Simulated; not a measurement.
**CaBr: one candidate of a structure search**

Where does this trial cell of CaBr go when cell and atoms are let free?

Method: DFT PBE, scalar-relativistic, plane waves, PAW.

## 1. The starting structure

Symmetry: Cmmm, No. 65, orthorhombic system. Conventional cell: a = 4.254 Å, b = 6.072 Å, c = 6.028 Å, α = 90.00°, β = 90.00°, γ = 90.00°. Ca (site symmetry mmm) is surrounded by 4 Br at 3.69 Å and 4 Ca at 3.71 Å. Br (site symmetry mmm) has 4 Ca at 3.69 Å and 4 Br at 3.71 Å as nearest neighbours.

Coordinates:

```
CELL_PARAMETERS angstrom
2.12681 -3.03610 0.00000
2.12681 3.03610 0.00000
0.00000 0.00000 6.02843
ATOMIC_POSITIONS crystal
Ca 0.00000 0.00000 0.00000
Br 0.50000 0.50000 0.50000
```

A structure generator made this guess: species swapped into a database cell of LiMg (Cmmm, No. 65), with Ca on the Li sites and Br on the Mg sites. The dimensions are guesses.

## 2. The guess as it stands, on a coarse mesh

The input, input.yaml:

```yaml
crystal:
  lattice:
    - [2.12681397, -3.03609612, 0.0]
    - [2.12681397, 3.03609612, 0.0]
    - [0.0, 0.0, 6.02843326]
  atoms:
    - { symbol: Ca, position: [0.0, 0.0, 0.0] }
    - { symbol: Br, position: [0.5, 0.5, 0.5] }
basis:
  ecutwfc: 420
kpoints:
  mp_grid: { grid: [6, 6, 4] }
hamiltonian:
  xc: pbe
scf:
  occupations: { method: gaussian, width: 0.1 }
  lower_state_search: "off"
output:
  forces: true
  stress: true
  eigenvalues: true
```

Started as:

```
dft run input.yaml --threads 1 --pin off --max-ram 2048MiB --backend cpu --events-out ev --progress --plain --runs-dir out
```

The log of the run (excerpt; [...] marks lines left out):

```text
[...]
SCF converged after 7 iterations
Free energy (F): -4601.497635 eV
[...]
E sigma→0 (E₀):  -4601.495188 eV
Entropy (-TS):   -0.004894 eV (-2.447 meV/atom)
Fermi energy:    3.873854 eV
[...]
--- Forces (eV/Å), atoms counted from 1 ---
  atom   1  Ca     0.00000000     0.00000000     0.00000000
  atom   2  Br     0.00000000    -0.00000000     0.00000000
[...]
--- Stress (GPa, compression-positive) ---
       -0.729811       0.000000      -0.000000
        0.000000       3.666604      -0.000000
       -0.000000      -0.000000     -11.617919
  P = ⅓ Tr σ = -2.8937 GPa (-28.937 kbar)
--- Band table (eV; the first three rows and the last of 39) ---
  k-point 0: bands = ["-38.8704", "-19.7897", "-19.7854", "-19.7800", "-10.5230", "0.5238", "1.5491", "2.6387", "3.1384", "5.1914", "5.9216", "6.5711", "6.8449"]
[...]
```

Wall time 2 s (1 thread of Arm Neoverse V2, shared host); peak memory 0.32 GiB.

Read-out: pressure -2.9 GPa, largest force 0.00 eV/Å, gap on this mesh none (metal). The relaxation goes to the converged mesh at once.

## 3. Relaxation on the finer mesh

Edit input.yaml of step 2 so:

```diff
@@ -11,3 +11,3 @@
 kpoints:
-  mp_grid: { grid: [6, 6, 4] }
+  mp_grid: { grid: [16, 16, 10] }
 hamiltonian:
@@ -16,3 +16,2 @@
   occupations: { method: gaussian, width: 0.1 }
-  lower_state_search: "off"
 output:
@@ -21 +20,10 @@
   eigenvalues: true
+  write_density: true
+  write_potential: true
+  elf: true
+  volumetric_format: npy
+relax:
+  adjacent_minimum: "off"
+  f_tol: 0.01
+  max_steps: 80
+  cell: { stress_tol: 0.05 }
```

Started as:

```
dft run input.yaml --threads 1 --pin off --max-ram 2048MiB --backend cpu --events-out ev --progress --plain --runs-dir out
```

The log of the run:

```text
Warning: RAYON_NUM_THREADS=1 ignored (pool sized by the plan → 1); use --threads N
Engine: dft, aarch64-unknown-linux-gnu
Pseudopotentials: kind: paw
Pseudopotential: Ca, paw, valence charge 10, recommended cutoff 420 eV (normal), Ca.paw
Pseudopotential: Br, paw, valence charge 7, recommended cutoff 420 eV (normal), Br.paw
Functional definition: PBE
  parameter kappa = 0.804
  parameter beta = 0.06672455060314922
  exchange = pbe_x(kappa = kappa, mu = beta*pi^2/3)
  correlation = pbe_c(beta = beta)
Crystal: 2 atoms, lattice volume = 77.854 Å³
Basis set: ecut = 420 eV, 1525 PW (Γ), exchange–correlation on 50×50×90 points (8 copies of the dense FFT grid, shifted against one another)
Bands: 13, of which v1, the nominal top of the filled ones, is band 9 counted from 1 (8 counted from 0)
Symmetry: 8 space group operations
Space group: Cmmm (ITA 65), of the structure as read, at distance tolerance 4.3e-5 Å
k-points: 438 of 2560
Non-local potential: Ca, projectors of the file, l = 0: 3, l = 1: 2, l = 2: 2
Non-local potential: Br, projectors of the file, l = 0: 2, l = 1: 2, l = 2: 2
PAW form: soft (Blöchl's): semilocal exchange-correlation on the pseudo side does not see the compensation charge
PAW one-centre angular grid: Ca, 110 points (default); XC on 64 Gauss nodes
PAW one-centre angular grid: Br, 110 points (default); XC on 64 Gauss nodes
Initial density: superposition of atomic densities (neutral atoms: chi_scale 0, normalization atom), corrected by the library's trained network
Initial wavefunctions: pseudopotential atomic-orbital guess
Functional: x = pbe(κ = 0.804, μ = 0.2195149727645171), c = pbe(β = 0.06672455060314922)
SCF iter   1: F=—  HF=-4601.491887 eV  |F-HF|=—  |Δ(HF+E_count)|=         —  Δρ=1.97e-3  dr2=1.14e-2  ethr=1.77e-3  ⟨swp⟩=7.1  Hψ=41492  notcnv=0
preconditioner: auto → Kerker (q_TF=auto, 2.117 Å⁻¹)  [metal: Δε(μ)=0.007 eV  Ē_g=4.332 eV  σ=0.100 eV  W_gap=0.04  n_scr=18 (ndim 8)  ℏωp=11.1 eV  f_vac=0.000  D(μ)=1.44/eV (n_scr^D=6)]
SCF iter   2: F=—  HF=-4601.491474 eV  |F-HF|=—  |Δ(HF+E_count)|=   4.13e-4  Δρ=9.80e-4  dr2=2.76e-3  ethr=6.72e-5  ⟨swp⟩=1.1  Hψ=9235  notcnv=0
SCF iter   3: F=—  HF=-4601.491224 eV  |F-HF|=—  |Δ(HF+E_count)|=   2.50e-4  Δρ=4.59e-4  dr2=8.82e-4  ethr=1.62e-5  ⟨swp⟩=1.0  Hψ=5629  notcnv=0
SCF iter   4: F=—  HF=-4601.491041 eV  |F-HF|=—  |Δ(HF+E_count)|=   1.83e-4  Δρ=1.60e-4  dr2=6.66e-5  ethr=5.19e-6  ⟨swp⟩=2.0  Hψ=6676  notcnv=0
SCF iter   5: F=—  HF=-4601.491051 eV  |F-HF|=—  |Δ(HF+E_count)|=   9.89e-6  Δρ=5.70e-5  dr2=6.38e-6  ethr=3.92e-7  ⟨swp⟩=2.5  Hψ=7689  notcnv=0
SCF iter   6: F=—  HF=-4601.491053 eV  |F-HF|=—  |Δ(HF+E_count)|=   2.20e-6  Δρ=1.82e-5  dr2=6.48e-7  ethr=3.75e-8  ⟨swp⟩=2.6  Hψ=7882  notcnv=0
SCF iter   7: F=-4601.491054 eV  HF=-4601.491054 eV  |F-HF|=1.54e-8  |Δ(HF+E_count)|=   4.22e-7  Δρ=4.91e-6  dr2=3.18e-8  ethr=5.88e-10  ⟨swp⟩=11.2  Hψ=44714  notcnv=0
SCF 1 converged in 7 iterations: F = -4601.491054 eV  dr2 = 3.18e-8
relax step   1: F+E_penalty+E_count = -4601.49105355 eV  Δ(F+E_penalty+E_count) = +0.000e0 eV  max|allowed force component| = 1.904e-30 eV/Å  Δτ_max = 0.0000 Å  P = -2.884 GPa  Ω = 77.854 Å³  (7 SCF iters, dr2 threshold 1.00e-7 eV, accepted)
Crystal: 2 atoms, lattice volume = 75.228 Å³
Basis set: ecut = 420 eV, 1467 PW (Γ), exchange–correlation on 50×50×90 points (8 copies of the dense FFT grid, shifted against one another)
Initial density: handed on by an earlier stage of this run
Initial wavefunctions: those handed on with the density
iter 1 solved again at ethr=1.63e-4 eV; its pass at ethr=3.10e-3 eV (dr2=2.76e-2 eV) is discarded
SCF iter   1: F=—  HF=-4601.791396 eV  |F-HF|=—  |Δ(HF+E_count)|=         —  Δρ=3.04e-3  dr2=2.76e-2  ethr=1.63e-4  ⟨swp⟩=1.2  Hψ=41963  notcnv=0
preconditioner: auto → Kerker (q_TF=auto, 2.129 Å⁻¹)  [metal: Δε(μ)=0.004 eV  Ē_g=4.506 eV  σ=0.100 eV  W_gap=0.02  n_scr=16 (ndim 8)  ℏωp=11.3 eV  f_vac=0.000  D(μ)=1.51/eV (n_scr^D=6)]
SCF iter   2: F=—  HF=-4601.786818 eV  |F-HF|=—  |Δ(HF+E_count)|=   4.58e-3  Δρ=1.78e-3  dr2=1.12e-2  ethr=1.62e-4  ⟨swp⟩=1.1  Hψ=5725  notcnv=0
SCF iter   3: F=—  HF=-4601.783815 eV  |F-HF|=—  |Δ(HF+E_count)|=   3.00e-3  Δρ=6.75e-4  dr2=1.73e-3  ethr=6.57e-5  ⟨swp⟩=1.6  Hψ=6304  notcnv=0
SCF iter   4: F=—  HF=-4601.783340 eV  |F-HF|=—  |Δ(HF+E_count)|=   4.75e-4  Δρ=2.43e-4  dr2=1.22e-4  ethr=1.02e-5  ⟨swp⟩=2.2  Hψ=7507  notcnv=0
SCF iter   5: F=—  HF=-4601.783350 eV  |F-HF|=—  |Δ(HF+E_count)|=   9.91e-6  Δρ=6.65e-5  dr2=7.28e-6  ethr=7.15e-7  ⟨swp⟩=2.2  Hψ=7577  notcnv=0
SCF iter   6: F=—  HF=-4601.783351 eV  |F-HF|=—  |Δ(HF+E_count)|=   9.58e-7  Δρ=1.84e-5  dr2=3.62e-7  ethr=4.28e-8  ⟨swp⟩=2.6  Hψ=8703  notcnv=0
SCF iter   7: F=-4601.783351 eV  HF=-4601.783351 eV  |F-HF|=3.31e-8  |Δ(HF+E_count)|=   3.29e-7  Δρ=4.64e-6  dr2=2.18e-8  ethr=1.18e-9  ⟨swp⟩=10.3  Hψ=41330  notcnv=0
SCF 2 converged in 7 iterations: F = -4601.783351 eV  dr2 = 2.18e-8
relax step   2: F+E_penalty+E_count = -4601.78335119 eV  Δ(F+E_penalty+E_count) = -2.923e-1 eV  max|allowed force component| = 7.889e-31 eV/Å  Δτ_max = 0.0000 Å  P = -2.850 GPa  Ω = 75.228 Å³  energy of the carried Pulay correction = +1.293e-4 eV  (7 SCF iters, dr2 threshold 2.00e-7 eV, accepted)
Crystal: 2 atoms, lattice volume = 71.647 Å³
Basis set: ecut = 420 eV, 1375 PW (Γ), exchange–correlation on 50×50×90 points (8 copies of the dense FFT grid, shifted against one another)
iter 1 solved again at ethr=2.63e-4 eV; its pass at ethr=3.10e-3 eV (dr2=4.48e-2 eV) is discarded
SCF iter   1: F=—  HF=-4602.042004 eV  |F-HF|=—  |Δ(HF+E_count)|=         —  Δρ=3.97e-3  dr2=4.48e-2  ethr=2.63e-4  ⟨swp⟩=1.0  Hψ=41971  notcnv=0
preconditioner: auto → Kerker (q_TF=auto, 2.147 Å⁻¹)  [metal: Δε(μ)=0.016 eV  Ē_g=4.941 eV  σ=0.100 eV  W_gap=0.09  n_scr=16 (ndim 8)  ℏωp=11.6 eV  f_vac=0.000  D(μ)=1.54/eV (n_scr^D=6)]
SCF iter   2: F=—  HF=-4602.033457 eV  |F-HF|=—  |Δ(HF+E_count)|=   8.55e-3  Δρ=2.29e-3  dr2=1.79e-2  ethr=2.63e-4  ⟨swp⟩=2.0  Hψ=7382  notcnv=0
SCF iter   3: F=—  HF=-4602.027989 eV  |F-HF|=—  |Δ(HF+E_count)|=   5.47e-3  Δρ=8.98e-4  dr2=2.65e-3  ethr=1.05e-4  ⟨swp⟩=2.1  Hψ=7446  notcnv=0
SCF iter   4: F=—  HF=-4602.027194 eV  |F-HF|=—  |Δ(HF+E_count)|=   7.96e-4  Δρ=3.02e-4  dr2=1.66e-4  ethr=1.56e-5  ⟨swp⟩=2.0  Hψ=8441  notcnv=0
SCF iter   5: F=—  HF=-4602.027215 eV  |F-HF|=—  |Δ(HF+E_count)|=   2.07e-5  Δρ=8.61e-5  dr2=1.10e-5  ethr=9.78e-7  ⟨swp⟩=2.1  Hψ=7867  notcnv=0
SCF iter   6: F=—  HF=-4602.027216 eV  |F-HF|=—  |Δ(HF+E_count)|=   1.88e-6  Δρ=2.43e-5  dr2=6.00e-7  ethr=6.50e-8  ⟨swp⟩=2.6  Hψ=8581  notcnv=0
SCF iter   7: F=-4602.027217 eV  HF=-4602.027217 eV  |F-HF|=4.60e-8  |Δ(HF+E_count)|=   4.83e-7  Δρ=6.07e-6  dr2=3.61e-8  ethr=1.18e-9  ⟨swp⟩=10.9  Hψ=44150  notcnv=0
SCF 3 converged in 7 iterations: F = -4602.027217 eV  dr2 = 3.61e-8
relax step   3: F+E_penalty+E_count = -4602.02721703 eV  Δ(F+E_penalty+E_count) = -2.439e-1 eV  max|allowed force component| = 2.761e-30 eV/Å  Δτ_max = 0.0000 Å  P = -2.468 GPa  Ω = 71.647 Å³  energy of the carried Pulay correction = +3.117e-4 eV  (7 SCF iters, dr2 threshold 2.00e-7 eV, accepted)
[... from here on, the SCF cycles and remarks between the steps are left out ...]
relax step   4: F+E_penalty+E_count = -4602.23537769 eV  Δ(F+E_penalty+E_count) = -2.082e-1 eV  max|allowed force component| = 1.578e-30 eV/Å  Δτ_max = 0.0000 Å  P = -1.410 GPa  Ω = 66.757 Å³  energy of the carried Pulay correction = +5.767e-4 eV  (6 SCF iters, dr2 threshold 2.00e-7 eV, accepted)
relax step   5: F+E_penalty+E_count = -4602.37555270 eV  Δ(F+E_penalty+E_count) = -1.402e-1 eV  max|allowed force component| = 3.353e-30 eV/Å  Δτ_max = 0.0000 Å  P = -0.602 GPa  Ω = 64.555 Å³  energy of the carried Pulay correction = +7.031e-4 eV  (6 SCF iters, dr2 threshold 2.00e-7 eV, accepted)
relax step   6: F+E_penalty+E_count = -4602.43296218 eV  Δ(F+E_penalty+E_count) = -5.741e-2 eV  max|allowed force component| = 3.353e-30 eV/Å  Δτ_max = 0.0000 Å  P = +1.035 GPa  Ω = 61.862 Å³  energy of the carried Pulay correction = +8.648e-4 eV  (6 SCF iters, dr2 threshold 2.00e-7 eV, accepted)
relax step   7: F+E_penalty+E_count = -4602.44793984 eV  Δ(F+E_penalty+E_count) = -1.498e-2 eV  max|allowed force component| = 8.628e-32 eV/Å  Δτ_max = 0.0000 Å  P = +0.448 GPa  Ω = 64.177 Å³  energy of the carried Pulay correction = +7.340e-4 eV  (5 SCF iters, dr2 threshold 2.00e-7 eV, accepted)
relax step   8: F+E_penalty+E_count = -4602.45210160 eV  Δ(F+E_penalty+E_count) = -4.162e-3 eV  max|allowed force component| = 7.642e-31 eV/Å  Δτ_max = 0.0000 Å  P = -0.031 GPa  Ω = 66.152 Å³  energy of the carried Pulay correction = +6.253e-4 eV  (5 SCF iters, dr2 threshold 2.00e-7 eV, accepted)
relax step   9: F+E_penalty+E_count = -4602.45214996 eV  Δ(F+E_penalty+E_count) = -4.836e-5 eV  max|allowed force component| = 1.242e-29 eV/Å  Δτ_max = 0.0000 Å  P = +0.010 GPa  Ω = 66.124 Å³  energy of the carried Pulay correction = +6.272e-4 eV  (4 SCF iters, dr2 threshold 2.74e-8 eV, accepted)
relax step  10: F+E_penalty+E_count = -4602.45579789 eV  Δ(F+E_penalty+E_count) = -3.648e-3 eV  max|allowed force component| = 1.223e-29 eV/Å  Δτ_max = 0.0000 Å  P = +0.110 GPa  Ω = 66.124 Å³  stress off target by 2.84e-1 GPa  SCF on the basis re-selected at this cell (its energy is not comparable with the rows above)  (6 SCF iters)
relax step  11: F+E_penalty+E_count = -4602.45651789 eV  Δ(F+E_penalty+E_count) = -7.200e-4 eV  max|allowed force component| = 7.396e-31 eV/Å  Δτ_max = 0.0000 Å  P = +0.037 GPa  Ω = 66.687 Å³  energy of the carried Pulay correction = -3.016e-5 eV  (5 SCF iters, dr2 threshold 2.00e-7 eV, accepted)
relax step  12: F+E_penalty+E_count = -4602.45666395 eV  Δ(F+E_penalty+E_count) = -1.461e-4 eV  max|allowed force component| = 5.916e-30 eV/Å  Δτ_max = 0.0000 Å  P = +0.003 GPa  Ω = 67.052 Å³  energy of the carried Pulay correction = -4.967e-5 eV  (6 SCF iters, dr2 threshold 3.33e-8 eV, accepted)
iter 1 solved again at ethr=6.61e-7 eV; its pass at ethr=3.10e-3 eV (dr2=1.12e-4 eV) is discarded
SCF iter   1: F=—  HF=-4602.456724 eV  |F-HF|=—  |Δ(HF+E_count)|=         —  Δρ=1.43e-5  dr2=1.83e-8  ethr=6.61e-7  ⟨swp⟩=3.1  Hψ=56134  notcnv=0
eigensolver tolerance schedule: the retry pair's looser diagonalisation over-reported the residual by 6131.84 of it (diagonalisation noise at an unbounded share of the residual, at the tolerance the schedule requests for it); recorded, not acted on — ethr = c·dr2/N_el stays at c = 1.0e-1
preconditioner: auto → Kerker (q_TF=auto, 2.171 Å⁻¹)  [metal: Δε(μ)=0.001 eV  Ē_g=6.482 eV  σ=0.100 eV  W_gap=0.01  n_scr=12 (ndim 8)  ℏωp=12.0 eV  f_vac=0.000  D(μ)=2.36/eV (n_scr^D=20)]
SCF iter   2: F=—  HF=-4602.456711 eV  |F-HF|=—  |Δ(HF+E_count)|=   1.32e-5  Δρ=7.32e-6  dr2=5.39e-9  ethr=1.08e-10  ⟨swp⟩=3.4  Hψ=12578  notcnv=0
SCF iter   3: F=—  HF=-4602.456711 eV  |F-HF|=—  |Δ(HF+E_count)|=   5.91e-8  Δρ=7.91e-7  dr2=4.18e-10  ethr=3.17e-11  ⟨swp⟩=2.0  Hψ=9352  notcnv=0
SCF iter   4: F=—  HF=-4602.456711 eV  |F-HF|=—  |Δ(HF+E_count)|=  5.91e-11  Δρ=3.35e-7  dr2=1.39e-10  ethr=2.46e-12  ⟨swp⟩=2.4  Hψ=8885  notcnv=0
SCF iter   5: F=—  HF=-4602.456711 eV  |F-HF|=—  |Δ(HF+E_count)|=  1.73e-11  Δρ=1.25e-7  dr2=2.04e-11  ethr=1.00e-12  ⟨swp⟩=2.7  Hψ=9069  notcnv=0
SCF iter   6: F=-4602.456711 eV  HF=-4602.456711 eV  |F-HF|=9.09e-13  |Δ(HF+E_count)|=  9.09e-13  Δρ=5.97e-8  dr2=2.52e-12  ethr=1.00e-12  ⟨swp⟩=6.2  Hψ=22825  notcnv=0
SCF 13 converged in 6 iterations: F = -4602.456711 eV  dr2 = 2.52e-12
relax step  13: F+E_penalty+E_count = -4602.45671118 eV  Δ(F+E_penalty+E_count) = -4.723e-5 eV  max|allowed force component| = 3.944e-31 eV/Å  Δτ_max = 0.0000 Å  P = +0.003 GPa  Ω = 67.052 Å³  stress off target by 4.63e-3 GPa  SCF on the basis re-selected at this cell (its energy is not comparable with the rows above)  (6 SCF iters)
basis re-selected at this cell: Δ(F+E_penalty+E_count) = -4.723e-5 eV, ΔP = -0.000 GPa vs the last step (what re-selecting the basis moved, of the pressure what is left beyond the Pulay correction that the steps carried, after the strain that the cell walked since its last selection, with what the two solves' SCF thresholds leave and, on support functions, any second-order correction that the steps lacked; it is no measure of the basis error at this ecutwfc). This SCF's stress stands 4.63e-3 GPa from its target on what of the cell is left free (relax.cell.stress_tol is 5.00e-2 GPa) and its largest allowed force component is 3.94e-31 eV/Å (relax.f_tol is 1.00e-2 eV/Å): within both
SCF converged after 6 iterations
Free energy (F): -4602.456711 eV
Harris-Foulkes:  -4602.456711 eV  (|F-HF|=9.09e-13)
Internal energy: -4602.444900 eV  (E = F + TS)
E sigma→0 (E₀):  -4602.450805 eV
Entropy (-TS):   -0.011811 eV (-5.906 meV/atom)
Fermi energy:    6.309362 eV
--- Per-component energies (eV) ---
  E_band       = -185.136967
  E_kinetic    = 410.665834
  E_local      = -1059.356639  (includes V_loc(G=0)·N_el)
  E_nonlocal   = 134.071646
  E_hartree    = 339.923152
  E_xc         = -401.353653
  E_vxc        = -274.241226  (∫ρ·V_xc dr)
  E_paw        = -3104.963225  (= ΣΔE_a)
  E_vpaw       = -76.122906  (= ΣTr[D̂ρ^β])
  E_aug_tail   = -0.000006  (compensation charges beyond the density's cutoff)
  E_ewald      = -921.432009
  E_smearing   = -0.011811  (= −TS)
  E_closure    = -0.000000  (closes the sum)
  Σ components = -4602.456711   (vs F -4602.456711, Δ=0.00e0)
--- Forces (eV/Å), atoms counted from 1 ---
  atom   1  Ca     0.00000000     0.00000000     0.00000000
  atom   2  Br     0.00000000     0.00000000     0.00000000
  max |Σ_I F_I| component: 7.89e-31 eV/Å
--- Stress (GPa, compression-positive) ---
        0.003428       0.000000       0.000000
        0.000000       0.004626       0.000000
        0.000000       0.000000       0.000887
  P = ⅓ Tr σ = 0.0030 GPa (0.030 kbar)
--- Band table (eV; the first three rows and the last of 438) ---
  k-point 0: bands = ["-36.3155", "-17.3344", "-17.2906", "-17.2578", "-10.7297", "0.9887", "2.2277", "2.2859", "4.3057", "6.8717", "8.2546", "8.4350", "8.5122"]
  k-point 1: bands = ["-36.3154", "-17.3379", "-17.2903", "-17.2577", "-10.7161", "0.8296", "2.1980", "2.2858", "4.5147", "6.9468", "8.3220", "8.4484", "8.6313"]
  k-point 2: bands = ["-36.3153", "-17.3470", "-17.2897", "-17.2575", "-10.6804", "0.4770", "2.1227", "2.2854", "5.0002", "7.1635", "8.4843", "8.4924", "8.9610"]
  k-point 437: bands = ["-36.3116", "-17.3614", "-17.3097", "-17.2975", "-10.4403", "0.2724", "0.6620", "1.7168", "6.3360", "7.7703", "8.7584", "9.5759", "9.7636"]
--- Relaxed structure (11 steps of the walk, 11 accepted, 2 SCFs on fresh bases) ---
  F+E_penalty+E_count = -4602.45671118 eV   max|allowed force component| = 3.944e-31 eV/Å   (the final SCF, on the basis selected at the relaxed cell)
  cell:  # Å, volume = 67.0518 Å³
    - [1.9140165048312225, -3.721659133763669, 1.6341254742191235e-32]
    - [1.9140165048312225, 3.721659133763669, -5.573383636708048e-33]
    - [1.5260712320713175e-32, -2.1756711524045706e-32, 4.7065045585578735]
  atoms:
    - { symbol: Ca, position: [-7.010392005546753e-35, 3.1723947215121303e-35, 3.2944368572595385e-83] }
    - { symbol: Br, position: [0.5000000000000001, 0.5000000000000001, 0.5] }
```

It took 4.6 min on 1 thread of Arm Neoverse V2, shared host; peak memory 0.67 GiB.

The steps of the relaxation:

| step | E - E(step 1) (eV/cell) | largest force component (eV/Å) | pressure (GPa) | volume (Å³) |
| --- | --- | --- | --- | --- |
| 1 | 0.0000 | 0.0000 | -2.88 | 77.85 |
| 2 | -0.2923 | 0.0000 | -2.85 | 75.23 |
| 3 | -0.5362 | 0.0000 | -2.47 | 71.65 |
| 4 | -0.7443 | 0.0000 | -1.41 | 66.76 |
| 5 | -0.8845 | 0.0000 | -0.60 | 64.56 |
| 6 | -0.9419 | 0.0000 | 1.03 | 61.86 |
| 7 | -0.9569 | 0.0000 | 0.45 | 64.18 |
| 8 | -0.9610 | 0.0000 | -0.03 | 66.15 |
| 9 | -0.9611 | 0.0000 | 0.01 | 66.12 |
| 10 | -0.9647 | 0.0000 | 0.11 | 66.12 |
| 11 | -0.9655 | 0.0000 | 0.04 | 66.69 |
| 12 | -0.9656 | 0.0000 | 0.00 | 67.05 |
| 13 | -0.9657 | 0.0000 | 0.00 | 67.05 |

Step 1 is the start. Steps 10, 13 each repeat the geometry before them on a plane-wave basis chosen anew, so the energy can jump there without any move.

Lengths and angles in the start's conventional setting:

|  | before | after | change |
| --- | --- | --- | --- |
| a (Å) | 4.254 | 3.828 | -10.0 % |
| b (Å) | 6.072 | 7.443 | +22.6 % |
| c (Å) | 6.028 | 4.707 | -21.9 % |
| volume (Å³/atom) | 38.93 | 33.53 | -13.9 % |
| shortest distance (Å) | 3.689 | 3.033 | -17.8 % |
| space group (0.01 Å) | Cmmm | Cmmm | same |

The run keeps the 8 symmetry operations of the start, so it could not have lowered the symmetry.

Axes a, b and c in the maps are those of this run's conventional cell (a, b, c = 3.828, 7.443, 4.707 Å).

Density in a lattice plane of the grid's cell (edges 3.83 and 4.71 Å, at 0.000 of the third edge), which holds Ca and Br.

Ten even steps from '0' (0.05 e/Å³) to '9' (6.93 e/Å³):
```
88631000000000001368
65320000000000000235
22100000000000000012
00000000000000000000
00000000000000000000
00000000000000000000
00000001111111000000
00000011111111100000
00000011100011100000
00000011100011100000
00000011100011100000
00000011111111100000
00000001111111000000
00000000000000000000
00000000000000000000
00000000000000000000
22100000000000000012
65320000000000000235
88631000000000001368
99741000000000001479
```
Columns run along the first of these edges and rows up along the second, over one cell in 20 and 20 even steps from the bottom left corner. Atoms in the plane (fractional): Ca at (0.00, 0.00), Br at (0.50, 0.50).

ELF in the same plane.

Values, 12 rows by 10 columns:
```
0.86 0.87 0.69 0.07 0.07 0.15 0.07 0.07 0.69 0.87
0.82 0.69 0.14 0.06 0.28 0.38 0.28 0.06 0.14 0.69
0.10 0.04 0.09 0.52 0.73 0.76 0.73 0.52 0.09 0.04
0.03 0.12 0.63 0.83 0.87 0.86 0.87 0.83 0.63 0.12
0.05 0.33 0.79 0.88 0.54 0.09 0.54 0.88 0.79 0.33
0.06 0.37 0.82 0.86 0.09 0.03 0.09 0.86 0.82 0.37
0.05 0.33 0.79 0.88 0.54 0.09 0.54 0.88 0.79 0.33
0.03 0.12 0.63 0.83 0.87 0.86 0.87 0.83 0.63 0.12
0.10 0.04 0.09 0.52 0.73 0.76 0.73 0.52 0.09 0.04
0.82 0.69 0.14 0.06 0.28 0.38 0.28 0.06 0.14 0.69
0.86 0.87 0.69 0.07 0.07 0.15 0.07 0.07 0.69 0.87
0.75 0.84 0.80 0.13 0.06 0.13 0.06 0.13 0.80 0.84
```
Columns run along the first of these edges and rows up along the second, over one cell in 10 and 12 even steps from the bottom left corner. Atoms in the plane (fractional): Ca at (0.00, 0.00), Br at (0.50, 0.50).

Both are smooth fields of the valence electrons: close to the nuclei they are not physical.

The highest ELF values outside the cores: 0.89 in the shell around Br, 0.8 Å from Br; 0.67 between the atoms, 2.1 Å from Ca.

(Continued in part 2 of 2.)
